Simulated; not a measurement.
# YCo5: magnetic states, part 2 of 3

Aim: for YCo5, compare magnetic states.

DFT r2SCAN, scalar-relativistic, plane waves, PAW. Earlier steps stand in the parts before.

## (3) Single point

Input file input.yaml:

```yaml
crystal:
  lattice:
    - [4.945, 0.0, 0.0]
    - [-2.4725, 4.2824956217, 0.0]
    - [0.0, 0.0, 3.968]
  atoms:
    - { symbol: "Y", position: [0.0, 0.0, 0.0], spin: -0.3 }
    - { symbol: Co, position: [0.3333333333, 0.6666666667, 0.0], spin: 1.6 }
    - { symbol: Co, position: [0.6666666667, 0.3333333333, 0.0], spin: 1.6 }
    - { symbol: Co, position: [0.5, 0.0, 0.5], spin: 1.6 }
    - { symbol: Co, position: [0.5, 0.5, 0.5], spin: 1.6 }
    - { symbol: Co, position: [0.0, 0.5, 0.5], spin: 1.6 }
magnetization:
  spin_polarized: true
scf:
  occupations: { method: fermi_dirac, width: 0.05 }
output:
  forces: true
  stress: true
  populations: true
  eigenstates:
    nscf_kmesh: { grid: [24, 24, 30] }
    top_band: c60
    magnetocrystalline_anisotropy: {}
hamiltonian:
  xc: r2scan
kpoints:
  mp_grid: { grid: [12, 12, 14] }
```

Launch:

```
> dft run input.yaml --threads 8 --pin off --max-ram 16384MiB --backend cpu --events-out ev --progress --plain --runs-dir out
```

Output:

```text
Warning: RAYON_NUM_THREADS=8 ignored (pool sized by the plan → 8); use --threads N
[... 10 set-up lines as earlier in the session ...]
Crystal: 6 atoms, lattice volume = 84.030 Å³
Basis set: ecut = 500 eV, 2121 PW (Γ), exchange–correlation on 160×160×120 points (64 copies of the dense FFT grid, shifted against one another)
Bands: 63, of which v1, the nominal top of the filled ones, is band 48 counted from 1 (47 counted from 0)
[... 2 set-up lines as earlier in the session ...]
Magnetic group: BNS 191.233 (UNI 1463), of the structure as read, at distance tolerance 4.4e-5 Å
k-points: 152 of 2016
[... 8 set-up lines as earlier in the session ...]
Starting moments: Σ|m| = 8.3 μB on 6 of 6 sites
[... 2 set-up lines as earlier in the session ...]
SCF iter   1: F=—  HF=-29517.352037 eV  |F-HF|=—  |Δ(HF+E_count)|=         —  Δρ=1.17e-1 (↑2.64e-2 ↓1.17e-1)  dr2=1.02e1  dr2_τ=6.56e-2  dr2_m=1.73e0  M=8.361 μB ∫|m|=9.342 μB  β_m=1.00  ethr=3.10e-3  ⟨swp⟩=5.3  Hψ=58873  notcnv=0  defer=35
Mixer restart at iter 1: flushing history
preconditioner: auto → Kerker (q_TF=auto, 2.790 Å⁻¹)  [metal: Δε(μ)=0.001 eV  Ē_g=8.799 eV  σ=0.050 eV  W_gap=0.00  n_scr=26 (ndim 8)  ℏωp=29.8 eV  f_vac=0.000  D(μ)=8.25/eV (n_scr^D=118)]
spin=Collinear: Kerker preconditioning applied to the charge; magnetization (m = ρ↑ − ρ↓) channel mixes plain (no charge-response kernel on spin).
SCF iter   2: F=—  HF=-29514.138035 eV  |F-HF|=—  |Δ(HF+E_count)|=    3.21e0  Δρ=2.53e-2 (↑1.14e-2 ↓2.53e-2)  dr2=5.22e-1  dr2_τ=7.40e-2  dr2_m=1.51e-1  M=8.273 μB ∫|m|=9.920 μB  β_m=1.00  ethr=3.10e-3  ⟨swp⟩=2.7  Hψ=37416  notcnv=0  defer=1228  κ⁻¹=1.0e0(r=1)
SCF iter   3: F=—  HF=-29515.524537 eV  |F-HF|=—  |Δ(HF+E_count)|=    1.39e0  Δρ=1.18e-2 (↑1.18e-2 ↓9.85e-3)  dr2=3.47e-1  dr2_τ=2.91e-3  dr2_m=9.90e-3  M=8.159 μB ∫|m|=10.233 μB  β_m=1.00  ethr=5.44e-4  ⟨swp⟩=2.7  Hψ=32537  notcnv=0  defer=1237  κ⁻¹=1.5e-2(r=2)
SCF iter   4: F=—  HF=-29516.497747 eV  |F-HF|=—  |Δ(HF+E_count)|=   9.73e-1  Δρ=1.11e-2 (↑1.11e-2 ↓8.89e-3)  dr2=3.85e-1  dr2_τ=1.42e-3  dr2_m=6.20e-3  M=8.109 μB ∫|m|=10.343 μB  β_m=1.00  ethr=3.62e-4  ⟨swp⟩=2.8  Hψ=29954  notcnv=0  defer=1197  κ⁻¹=8.8e-4(r=3)
SCF iter   5: F=—  HF=-29517.423719 eV  |F-HF|=—  |Δ(HF+E_count)|=   9.26e-1  Δρ=8.84e-3 (↑8.84e-3 ↓7.09e-3)  dr2=3.50e-1  dr2_τ=5.29e-4  dr2_m=3.98e-3  M=8.054 μB ∫|m|=10.446 μB  β_m=1.00  ethr=3.62e-4  ⟨swp⟩=2.5  Hψ=29055  notcnv=0  defer=1197  κ⁻¹=1.0e-4(r=4)
SCF iter   6: F=—  HF=-29517.941936 eV  |F-HF|=—  |Δ(HF+E_count)|=   5.18e-1  Δρ=6.39e-3 (↑4.13e-3 ↓6.39e-3)  dr2=5.66e-2  dr2_τ=6.40e-4  dr2_m=1.68e-3  M=7.977 μB ∫|m|=10.573 μB  β_m=1.00  ethr=3.62e-4  ⟨swp⟩=3.0  Hψ=36507  notcnv=0  defer=1198  κ⁻¹=1.5e-5(r=5)
SCF iter   7: F=—  HF=-29517.901405 eV  |F-HF|=—  |Δ(HF+E_count)|=         —  Δρ=7.00e-3 (↑7.00e-3 ↓5.73e-3)  dr2=8.44e-2  dr2_τ=4.06e-4  dr2_m=5.78e-4  M=7.943 μB ∫|m|=10.745 μB  β_m=1.00  ethr=5.89e-5  ⟨swp⟩=2.2  Hψ=30641  notcnv=0  defer=1217
Mixer restart at iter 7: flushing history
SCF iter   8: F=—  HF=-29517.938067 eV  |F-HF|=—  |Δ(HF+E_count)|=   3.67e-2  Δρ=6.03e-3 (↑5.11e-3 ↓6.03e-3)  dr2=7.51e-2  dr2_τ=1.02e-3  dr2_m=2.41e-4  M=7.970 μB ∫|m|=10.760 μB  β_m=1.00  ethr=5.89e-5  ⟨swp⟩=2.0  Hψ=21585  notcnv=0  defer=1216  κ⁻¹=1.0e0(r=1)
SCF iter   9: F=—  HF=-29517.969609 eV  |F-HF|=—  |Δ(HF+E_count)|=   3.15e-2  Δρ=3.29e-3 (↑2.54e-3 ↓3.29e-3)  dr2=3.35e-2  dr2_τ=3.17e-4  dr2_m=1.59e-4  M=8.011 μB ∫|m|=10.796 μB  β_m=1.00  ethr=5.89e-5  ⟨swp⟩=2.4  Hψ=31914  notcnv=0  defer=1219  κ⁻¹=1.4e-1(r=2)
SCF iter  10: F=—  HF=-29517.962450 eV  |F-HF|=—  |Δ(HF+E_count)|=   7.16e-3  Δρ=1.48e-3 (↑1.19e-3 ↓1.48e-3)  dr2=5.24e-3  dr2_τ=8.47e-5  dr2_m=9.81e-5  M=8.027 μB ∫|m|=10.813 μB  β_m=1.00  ethr=3.49e-5  ⟨swp⟩=2.0  Hψ=29245  notcnv=0  defer=1223  κ⁻¹=1.1e-2(r=3)
SCF iter  11: F=—  HF=-29517.965003 eV  |F-HF|=—  |Δ(HF+E_count)|=   2.55e-3  Δρ=5.13e-4 (↑2.95e-4 ↓5.13e-4)  dr2=4.26e-4  dr2_τ=8.34e-6  dr2_m=6.14e-5  M=7.999 μB ∫|m|=10.773 μB  β_m=1.00  ethr=5.46e-6  ⟨swp⟩=2.0  Hψ=37271  notcnv=0  defer=1220  κ⁻¹=1.9e-3(r=4)
SCF iter  12: F=—  HF=-29517.965052 eV  |F-HF|=—  |Δ(HF+E_count)|=   4.81e-5  Δρ=3.24e-4 (↑2.28e-4 ↓3.24e-4)  dr2=2.05e-4  dr2_τ=1.41e-6  dr2_m=9.59e-6  M=8.000 μB ∫|m|=10.767 μB  β_m=1.00  ethr=4.44e-7  ⟨swp⟩=2.4  Hψ=25123  notcnv=0  defer=1220  κ⁻¹=8.6e-4(r=5)
SCF iter  13: F=—  HF=-29517.965492 eV  |F-HF|=—  |Δ(HF+E_count)|=   4.40e-4  Δρ=1.48e-4 (↑1.43e-4 ↓1.48e-4)  dr2=5.86e-5  dr2_τ=5.05e-7  dr2_m=3.20e-7  M=8.004 μB ∫|m|=10.764 μB  β_m=1.00  ethr=2.14e-7  ⟨swp⟩=2.0  Hψ=30053  notcnv=0  defer=1220  κ⁻¹=1.9e-4(r=6)
SCF iter  14: F=—  HF=-29517.965553 eV  |F-HF|=—  |Δ(HF+E_count)|=   6.13e-5  Δρ=8.45e-5 (↑8.45e-5 ↓8.23e-5)  dr2=2.34e-5  dr2_τ=2.58e-7  dr2_m=2.22e-7  M=8.006 μB ∫|m|=10.763 μB  β_m=1.00  ethr=6.11e-8  ⟨swp⟩=2.0  Hψ=32997  notcnv=0  defer=1220  κ⁻¹=1.1e-4(r=7)
SCF iter  15: F=—  HF=-29517.965548 eV  |F-HF|=—  |Δ(HF+E_count)|=   5.27e-6  Δρ=5.63e-5 (↑5.00e-5 ↓5.63e-5)  dr2=6.76e-6  dr2_τ=7.62e-8  dr2_m=1.06e-7  M=8.006 μB ∫|m|=10.764 μB  β_m=1.00  ethr=2.44e-8  ⟨swp⟩=2.1  Hψ=33632  notcnv=0  defer=1220  κ⁻¹=2.5e-5(r=8)
SCF iter  16: F=—  HF=-29517.965576 eV  |F-HF|=—  |Δ(HF+E_count)|=   2.78e-5  Δρ=4.65e-5 (↑3.69e-5 ↓4.65e-5)  dr2=3.53e-6  dr2_τ=4.84e-8  dr2_m=1.38e-7  M=8.005 μB ∫|m|=10.764 μB  β_m=1.00  ethr=7.04e-9  ⟨swp⟩=2.0  Hψ=32244  notcnv=0  defer=1220  κ⁻¹=8.0e-6(r=8)
SCF iter  17: F=—  HF=-29517.965586 eV  |F-HF|=—  |Δ(HF+E_count)|=   1.02e-5  Δρ=4.66e-5 (↑2.71e-5 ↓4.66e-5)  dr2=2.89e-6  dr2_τ=3.51e-8  dr2_m=1.23e-7  M=8.005 μB ∫|m|=10.763 μB  β_m=1.00  ethr=3.68e-9  ⟨swp⟩=2.0  Hψ=33418  notcnv=0  defer=1220  κ⁻¹=4.0e-6(r=8)
SCF iter  18: F=—  HF=-29517.965588 eV  |F-HF|=—  |Δ(HF+E_count)|=   1.89e-6  Δρ=2.65e-5 (↑2.23e-5 ↓2.65e-5)  dr2=1.32e-6  dr2_τ=1.50e-8  dr2_m=5.00e-8  M=8.005 μB ∫|m|=10.763 μB  β_m=1.00  ethr=3.01e-9  ⟨swp⟩=2.3  Hψ=29349  notcnv=0  defer=1220  κ⁻¹=7.7e-6(r=8)
SCF iter  19: F=—  HF=-29517.965588 eV  |F-HF|=—  |Δ(HF+E_count)|=   8.18e-7  Δρ=2.36e-5 (↑8.09e-6 ↓2.36e-5)  dr2=4.98e-7  dr2_τ=4.21e-9  dr2_m=5.95e-8  M=8.005 μB ∫|m|=10.763 μB  β_m=1.00  ethr=1.38e-9  ⟨swp⟩=2.0  Hψ=33851  notcnv=0  defer=1220  κ⁻¹=5.8e-5(r=8)
SCF iter  20: F=—  HF=-29517.965588 eV  |F-HF|=—  |Δ(HF+E_count)|=   1.28e-7  Δρ=1.47e-5 (↑7.91e-6 ↓1.47e-5)  dr2=2.94e-7  dr2_τ=2.05e-9  dr2_m=1.56e-8  M=8.005 μB ∫|m|=10.763 μB  β_m=1.00  ethr=5.19e-10  ⟨swp⟩=2.0  Hψ=29967  notcnv=0  defer=1220  κ⁻¹=4.3e-5(r=8)
SCF iter  21: F=—  HF=-29517.965589 eV  |F-HF|=—  |Δ(HF+E_count)|=   2.87e-7  Δρ=1.18e-5 (↑5.20e-6 ↓1.18e-5)  dr2=1.78e-7  dr2_τ=1.20e-9  dr2_m=1.12e-8  M=8.005 μB ∫|m|=10.763 μB  β_m=1.00  ethr=3.06e-10  ⟨swp⟩=1.3  Hψ=19377  notcnv=0  defer=1220  κ⁻¹=7.2e-5(r=8)
SCF iter  22: F=—  HF=-29517.965589 eV  |F-HF|=—  |Δ(HF+E_count)|=   2.16e-7  Δρ=3.06e-6 (↑1.86e-6 ↓3.06e-6)  dr2=6.43e-9  dr2_τ=2.72e-10  dr2_m=7.24e-10  M=8.005 μB ∫|m|=10.763 μB  β_m=1.00  ethr=1.86e-10  ⟨swp⟩=2.0  Hψ=34120  notcnv=0  defer=1220  κ⁻¹=1.1e-5(r=8)
SCF iter  23: F=-29517.965589 eV  HF=-29517.965589 eV  |F-HF|=7.64e-11  |Δ(HF+E_count)|=   3.58e-8  Δρ=3.14e-6 (↑1.74e-6 ↓3.14e-6)  dr2=6.66e-9  dr2_τ=2.12e-10  dr2_m=1.85e-9  M=8.005 μB ∫|m|=10.763 μB  ethr=6.70e-12  ⟨swp⟩=7.7  Hψ=71115  notcnv=0
SCF 1 converged in 23 iterations: F = -29517.965589 eV  dr2 = 6.66e-9
[... 1 set-up line as earlier in the session ...]
k-points: 344 of 2016
[... 1 set-up line as earlier in the session ...]
Starting moments: Σ|m| = 8.3 μB on 6 of 6 sites; this step starts from the density that it was given
[... 1 set-up line as earlier in the session ...]
iter 1 solved again at ethr=6.98e-12 eV; its pass at ethr=1.04e-6 eV (dr2=6.70e-9 eV) is discarded
SCF iter   1: F=—  HF=-29517.965589 eV  |F-HF|=—  |Δ(HF+E_count)|=         —  Δρ=3.15e-6 (↑1.74e-6 ↓3.15e-6)  dr2=6.70e-9  dr2_τ=2.13e-10  dr2_m=1.87e-9  M=8.005 μB ∫|m|=10.763 μB  ethr=6.98e-12  ⟨swp⟩=1.0  Hψ=172543  notcnv=0
preconditioner: auto → Kerker (q_TF=auto, 2.790 Å⁻¹)  [metal: Δε(μ)=0.003 eV  Ē_g=9.092 eV  σ=0.050 eV  W_gap=0.02  n_scr=26 (ndim 8)  ℏωp=29.8 eV  f_vac=0.000  D(μ)=7.72/eV (n_scr^D=94)]
spin=Collinear: Kerker preconditioning applied to the charge; magnetization (m = ρ↑ − ρ↓) channel mixes plain (no charge-response kernel on spin).
SCF iter   2: F=—  HF=-29518.000532 eV  |F-HF|=—  |Δ(HF+E_count)|=   3.49e-2  Δρ=2.21e-3 (↑7.46e-4 ↓2.21e-3)  dr2=5.76e-3  dr2_τ=3.72e-5  dr2_m=6.64e-4  M=8.022 μB ∫|m|=10.753 μB  ethr=1.04e-6  ⟨swp⟩=1.0  Hψ=181120  notcnv=0
SCF iter   3: F=—  HF=-29518.002504 eV  |F-HF|=—  |Δ(HF+E_count)|=   1.97e-3  Δρ=1.58e-3 (↑2.85e-4 ↓1.58e-3)  dr2=3.05e-3  dr2_τ=1.13e-5  dr2_m=3.36e-4  M=8.026 μB ∫|m|=10.750 μB  ethr=1.04e-6  ⟨swp⟩=1.0  Hψ=113767  notcnv=0
SCF iter   4: F=—  HF=-29518.002354 eV  |F-HF|=—  |Δ(HF+E_count)|=   1.50e-4  Δρ=2.21e-4 (↑3.96e-5 ↓2.21e-4)  dr2=5.02e-5  dr2_τ=1.99e-7  dr2_m=6.71e-6  M=8.024 μB ∫|m|=10.748 μB  ethr=1.04e-6  ⟨swp⟩=1.0  Hψ=89440  notcnv=0
SCF iter   5: F=—  HF=-29518.002353 eV  |F-HF|=—  |Δ(HF+E_count)|=   9.43e-7  Δρ=4.92e-5 (↑7.37e-6 ↓4.92e-5)  dr2=2.29e-6  dr2_τ=1.06e-8  dr2_m=3.82e-7  M=8.024 μB ∫|m|=10.748 μB  ethr=7.25e-8  ⟨swp⟩=1.0  Hψ=89440  notcnv=0
SCF iter   6: F=-29518.002353 eV  HF=-29518.002353 eV  |F-HF|=7.56e-9  |Δ(HF+E_count)|=   3.17e-8  Δρ=4.63e-6 (↑9.96e-7 ↓4.63e-6)  dr2=1.28e-8  dr2_τ=1.04e-10  dr2_m=5.41e-9  M=8.025 μB ∫|m|=10.748 μB  ethr=1.04e-10  ⟨swp⟩=2.0  Hψ=105262  notcnv=0
SCF iter   7: F=-29518.002353 eV  HF=-29518.002353 eV  |F-HF|=7.32e-9  |Δ(HF+E_count)|=  6.18e-11  Δρ=4.61e-6 (↑1.05e-6 ↓4.61e-6)  dr2=1.26e-8  dr2_τ=1.07e-10  dr2_m=5.48e-9  M=8.025 μB ∫|m|=10.748 μB  ethr=1.33e-11  ⟨swp⟩=1.0  Hψ=130314  notcnv=0
SCF 2 converged in 7 iterations: F = -29518.002353 eV  dr2 = 1.26e-8
iter 1 solved again at ethr=1.31e-11 eV; its pass at ethr=3.10e-3 eV (dr2=1.26e-8 eV) is discarded
SCF iter   1: F=-29518.002353 eV  HF=-29518.002353 eV  |F-HF|=7.32e-9  |Δ(HF+E_count)|=         —  Δρ=4.61e-6 (↑1.04e-6 ↓4.61e-6)  dr2=1.26e-8  dr2_τ=1.08e-10  dr2_m=5.47e-9  M=8.025 μB ∫|m|=10.748 μB  β_m=1.20  ethr=1.31e-11  ⟨swp⟩=1.8  Hψ=130487  notcnv=0
preconditioner: auto → Kerker (q_TF=auto, 2.790 Å⁻¹)  [metal: Δε(μ)=0.000 eV  Ē_g=9.103 eV  σ=0.050 eV  W_gap=0.00  n_scr=26 (ndim 8)  ℏωp=29.8 eV  f_vac=0.000  D(μ)=5.13/eV (n_scr^D=46)]
spin=Collinear: Kerker preconditioning applied to the charge; magnetization (m = ρ↑ − ρ↓) channel mixes plain (no charge-response kernel on spin).
SCF iter   2: F=-29518.002353 eV  HF=-29518.002353 eV  |F-HF|=6.50e-9  |Δ(HF+E_count)|=   1.35e-9  Δρ=3.70e-6 (↑9.56e-7 ↓3.70e-6)  dr2=9.40e-9  dr2_τ=6.01e-11  dr2_m=2.50e-9  M=8.025 μB ∫|m|=10.748 μB  ethr=1.31e-11  ⟨swp⟩=4.9  Hψ=115053  notcnv=0
SCF 3 converged in 2 iterations: F = -29518.002353 eV  dr2 = 9.40e-9
NSCF: frozen V_eff on 2512 k-points
Magnetocrystalline anisotropy: 0 of 2512 k-points coupled
Magnetocrystalline anisotropy: 128 of 2512 k-points coupled
Magnetocrystalline anisotropy: 256 of 2512 k-points coupled
Magnetocrystalline anisotropy: 384 of 2512 k-points coupled
Magnetocrystalline anisotropy: 512 of 2512 k-points coupled
Magnetocrystalline anisotropy: 640 of 2512 k-points coupled
Magnetocrystalline anisotropy: 768 of 2512 k-points coupled
Magnetocrystalline anisotropy: 896 of 2512 k-points coupled
Magnetocrystalline anisotropy: 1024 of 2512 k-points coupled
Magnetocrystalline anisotropy: 1152 of 2512 k-points coupled
Magnetocrystalline anisotropy: 1280 of 2512 k-points coupled
Magnetocrystalline anisotropy: 1408 of 2512 k-points coupled
Magnetocrystalline anisotropy: 1536 of 2512 k-points coupled
Magnetocrystalline anisotropy: 1664 of 2512 k-points coupled
Magnetocrystalline anisotropy: 1792 of 2512 k-points coupled
Magnetocrystalline anisotropy: 1920 of 2512 k-points coupled
Magnetocrystalline anisotropy: 2048 of 2512 k-points coupled
Magnetocrystalline anisotropy: 2176 of 2512 k-points coupled
Magnetocrystalline anisotropy: 2304 of 2512 k-points coupled
Magnetocrystalline anisotropy: 2432 of 2512 k-points coupled
Magnetocrystalline anisotropy: 2512 of 2512 k-points coupled
SCF converged after 2 iterations
Magnetization: 8.0245 μB (52.0123 up, 43.9877 down)
Absolute magnetization: 10.7531 μB (∫|ρ↑−ρ↓|, with the PAW one-centre terms)
Spin contamination: 0.7063 ħ² per cell (⟨S²⟩ above its minimum at these occupations)
Per-site moments (μB) at R_I (Å): [(-0.2566625411611166, 1.1776862959694314), (1.8448151484637068, 1.0082235927256165), (1.844815148463706, 1.0082235927256165), (1.884592724495132, 1.0082235927256165), (1.8845927244951317, 1.0082235927256165), (1.8689541345769791, 1.0082235927256165)]
Free energy (F): -29518.002353 eV
Harris-Foulkes:  -29518.002353 eV  (|F-HF|=6.50e-9)
Internal energy: -29517.959532 eV  (E = F + TS)
E sigma→0 (E₀):  -29517.980943 eV
Entropy (-TS):   -0.042820 eV (-7.137 meV/atom)
Fermi energy:    15.868485 eV
--- Per-component energies (eV) ---
  E_band       = -1659.358963
  E_kinetic    = 2575.584703
  E_local      = -17837.771607  (includes V_loc(G=0)·N_el)
  E_nonlocal   = 2328.716757
  E_hartree    = 7573.474572
  E_xc         = -956.059435
  E_vxc        = -1371.657885  (∫ρ·V_xc dr)
  E_paw        = -10460.985739  (= ΣΔE_a)
  E_vpaw       = -2587.093965  (= ΣTr[D̂ρ^β])
  E_aug_tail   = 0.000177  (compensation charges beyond the density's cutoff)
  E_vtau       = 85.916223  (kinetic-family band-sum trace: ∫τ·v_τ [+ j·A + Jᵃ·Aᵃ] dr)
  E_ewald      = -12739.288976
  E_core_change = -1.629984  (= ΣΔE_core)
  E_smearing   = -0.042820  (= −TS)
  E_closure    = 0.000000  (closes the sum)
  Σ components = -29518.002353   (vs F -29518.002353, Δ=0.00e0)
--- Forces (eV/Å), atoms counted from 1 ---
  atom   1  Y      0.00000000     0.00000000     0.00000000
  atom   2  Co     0.06700185     0.03868354     0.00000000
  atom   3  Co    -0.06700185    -0.03868354     0.00000000
  atom   4  Co     0.00000000     0.00000000     0.00000000
  atom   5  Co    -0.00000000     0.00000000     0.00000000
  atom   6  Co    -0.00000000     0.00000000     0.00000000
  max |Σ_I F_I| component: 1.39e-17 eV/Å
--- Stress (GPa, compression-positive) ---
       -2.146468      -1.202481       0.000000
       -1.202481      -0.757963       0.000000
        0.000000       0.000000      -4.090296
  P = ⅓ Tr σ = -2.3316 GPa (-23.316 kbar)
--- Band table (eV; the first three rows and the last of 688) ---
  k-point 0 ↑: bands = ["-84.6533", "-84.6254", "-84.5923", "-84.5546", "-84.5500", "-46.6355", "-46.5864", "-46.5103", "-46.4977", "-46.4492", "-46.4375", "-46.3957", "-46.3615", "-46.3470", "-46.3460", "-46.3257", "-46.3011", "-46.2734", "-46.2493", "-46.2105", "-27.6397", "-7.0214", "-7.0105", "-7.0076", "7.4861", "10.0351", "11.0346", "11.0453", "11.3435", "11.3874", "11.3971", "11.4350", "11.5165", "11.6178", "11.9368", "12.2797", "12.2852", "12.4265", "12.7800", "12.8444", "12.8926", "12.8991", "12.9104", "13.2165", "13.3307", "13.5940", "13.8470", "14.4493", "14.4620", "14.4775", "16.3230", "16.6133", "16.6681", "17.1145", "17.7148", "18.0256", "18.0897", "20.1370", "20.1389", "23.8090", "24.0517", "24.1061", "26.3343"]
  k-point 1 ↑: bands = ["-84.6530", "-84.6254", "-84.5922", "-84.5546", "-84.5503", "-46.6319", "-46.5951", "-46.5021", "-46.4972", "-46.4529", "-46.4367", "-46.3986", "-46.3611", "-46.3469", "-46.3423", "-46.3256", "-46.3054", "-46.2741", "-46.2458", "-46.2112", "-27.6393", "-7.0209", "-7.0140", "-7.0101", "7.5438", "10.0537", "11.0523", "11.0630", "11.2350", "11.3084", "11.3454", "11.4493", "11.5317", "11.6317", "12.1311", "12.3227", "12.3347", "12.3867", "12.6769", "12.8760", "12.8965", "12.9109", "13.0113", "13.2194", "13.3316", "13.6098", "13.8536", "14.3939", "14.4076", "14.4775", "16.3284", "16.5874", "16.6235", "16.6430", "17.8969", "17.9523", "18.0548", "20.3320", "20.3420", "23.9778", "24.0255", "24.0538", "26.1408"]
  k-point 2 ↑: bands = ["-84.6521", "-84.6254", "-84.5920", "-84.5546", "-84.5514", "-46.6215", "-46.6137", "-46.4958", "-46.4853", "-46.4620", "-46.4340", "-46.4064", "-46.3601", "-46.3467", "-46.3332", "-46.3253", "-46.3169", "-46.2761", "-46.2372", "-46.2130", "-27.6385", "-7.0317", "-7.0195", "-7.0087", "7.7147", "10.1067", "10.9703", "11.1028", "11.1201", "11.2189", "11.2456", "11.4984", "11.5723", "11.6753", "12.3110", "12.4017", "12.4625", "12.4680", "12.5703", "12.8103", "12.9025", "13.0186", "13.1781", "13.2313", "13.3341", "13.6632", "13.8803", "14.2385", "14.2540", "14.4776", "15.8006", "16.3444", "16.5095", "16.5664", "17.6103", "17.6502", "18.5126", "20.8125", "20.8362", "23.7537", "23.7982", "24.6117", "25.2058"]
  k-point 343 ↓: bands = ["-81.6198", "-81.6182", "-81.6050", "-81.5839", "-81.5816", "-43.6545", "-43.5764", "-43.5604", "-43.5092", "-43.4991", "-43.4523", "-43.4406", "-43.4285", "-43.4011", "-43.3962", "-43.3947", "-43.3729", "-43.3488", "-43.3387", "-43.3374", "-27.8365", "-7.3497", "-7.2875", "-7.2859", "10.2866", "11.1787", "11.4601", "11.7157", "12.0274", "12.5506", "13.2912", "13.4432", "13.9245", "13.9349", "13.9738", "13.9763", "14.0999", "14.1903", "14.3315", "14.4588", "14.4787", "14.8713", "15.4776", "15.4890", "15.9038", "16.0480", "16.1545", "16.3266", "16.5226", "16.6245", "16.9882", "17.1255", "17.3359", "18.2977", "18.3306", "18.5088", "19.8279", "20.0582", "21.4652", "21.4998", "24.5904", "25.3119", "25.7343"]
--- Löwdin populations: 6 sites ---
  site symbol       q [e]    m [muB]
     0      Y     11.1863    -0.6607
     1     Co     16.7182     1.8365
     2     Co     16.7182     1.8365
     3     Co     16.7126     1.8688
     4     Co     16.7126     1.8688
     5     Co     16.7248     1.8475
  spilling = 0.012785 (of n_electrons = 96.000000)
```

Run time: 6.8 min. Hardware: 8 threads of AMD EPYC 9R45 (Zen 5), shared host; peak memory 12 GiB.

Site by site:

| atom | moment in the atom's sphere (μB) | Löwdin electrons |
| --- | --- | --- |
| Y1 | -0.26 | 11.19 |
| Co2 | 1.84 | 16.72 |
| Co3 | 1.84 | 16.72 |
| Co4 | 1.88 | 16.71 |
| Co5 | 1.88 | 16.71 |
| Co6 | 1.87 | 16.72 |

The Löwdin counts miss 1.23 of the 96 electrons, which the atomic orbitals do not span, so they are no charges.

[end of part 2 of 3]
